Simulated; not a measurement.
Crystal: EuMg2Fe.

```
Eu Fe Mg
1.0
     4.84177    0.00000    0.00000
    -2.42088    4.19309    0.00000
     0.00000    0.00000    5.13784
Eu Fe Mg
1 1 2
Cartesian
  0.0000 0.0000 2.5689
  0.0000 0.0000 0.0000
  0.0000 2.7954 0.1108
  2.4209 1.3977 5.0271
```

The cell comes from a database or a generator and needn't be the stable form of this composition.

```yaml
Program: an electronic-structure code
Task: single point
Functional: PBE
Potentials_or_basis: built-in PAW
Cutoff: "420 eV (not typed: the program's choice for these potentials)"
k_mesh: 6 × 6 × 5
Occupations: fermi-dirac, width 0.05 eV
Spin: collinear spin, ferromagnetic start
Starting_moments: "[7.0, 3.0, 0.0, 0.0] μB"
```

On this cell: pressure -0.2 GPa; largest force 0.047 eV/Å; net moment 5.24 μB per cell; site moments Eu +6.57; Fe -2.02; Mg +0.03 μB; band gap on the k mesh none (metal or under the smearing width).

The same run follows on a disturbed copy (atoms moved at random, drawn with an rms of 0.05 Å):

```xyz
4
Lattice="4.8418 0.0000 0.0000 -2.4209 4.1931 0.0000 0.0000 0.0000 5.1378" Properties=species:S:1:pos:R:3 pbc="T T T"
Eu    0.0202   -0.0295    2.6220
Fe   -0.0144    0.0183   -0.0503
Mg   -0.0256    2.8219    0.1005
Mg    2.4606    1.4238    5.0417
```

**Question.** What does the disturbed cell give?

**Answer.** The energy (extrapolated to zero smearing) moves by +7.9 meV/atom; pressure -0.2 GPa; largest force 0.438 eV/Å; net moment 5.31 μB per cell; site moments Eu +6.52; Fe -1.96; Mg +0.03 μB; band gap on the k mesh none (metal or under the smearing width).

Forces on the atoms (eV/Å):
```
Eu  -0.056  0.099 -0.421
Fe   0.123 -0.038  0.418
Mg   0.234 -0.007 -0.040
Mg  -0.300 -0.054  0.043
```

Stress tensor (GPa, compression positive):
```
 0.64 -0.02  0.05
-0.02  0.35  0.00
 0.05  0.00 -1.50
```

Caveats: spin-orbit coupling is left out, which moves the levels of the heavy elements; without U or exact exchange the f levels are misplaced, which can close gaps and shift moments and volumes; the starting moments weren't kept.

Time and hardware: of two timed runs behind this (PBE single point; inputs of 4 atoms), the shorter took 42 s of wall time and the longer 60 s, on 2 threads of AMD EPYC 9R45 (Zen 5). Launch command: `dft run input.yaml --threads 2 --pin off --max-ram 5120MiB --backend cpu --events-out ev --progress --plain --runs-dir out`. The hosts were shared, and the program was a development build.
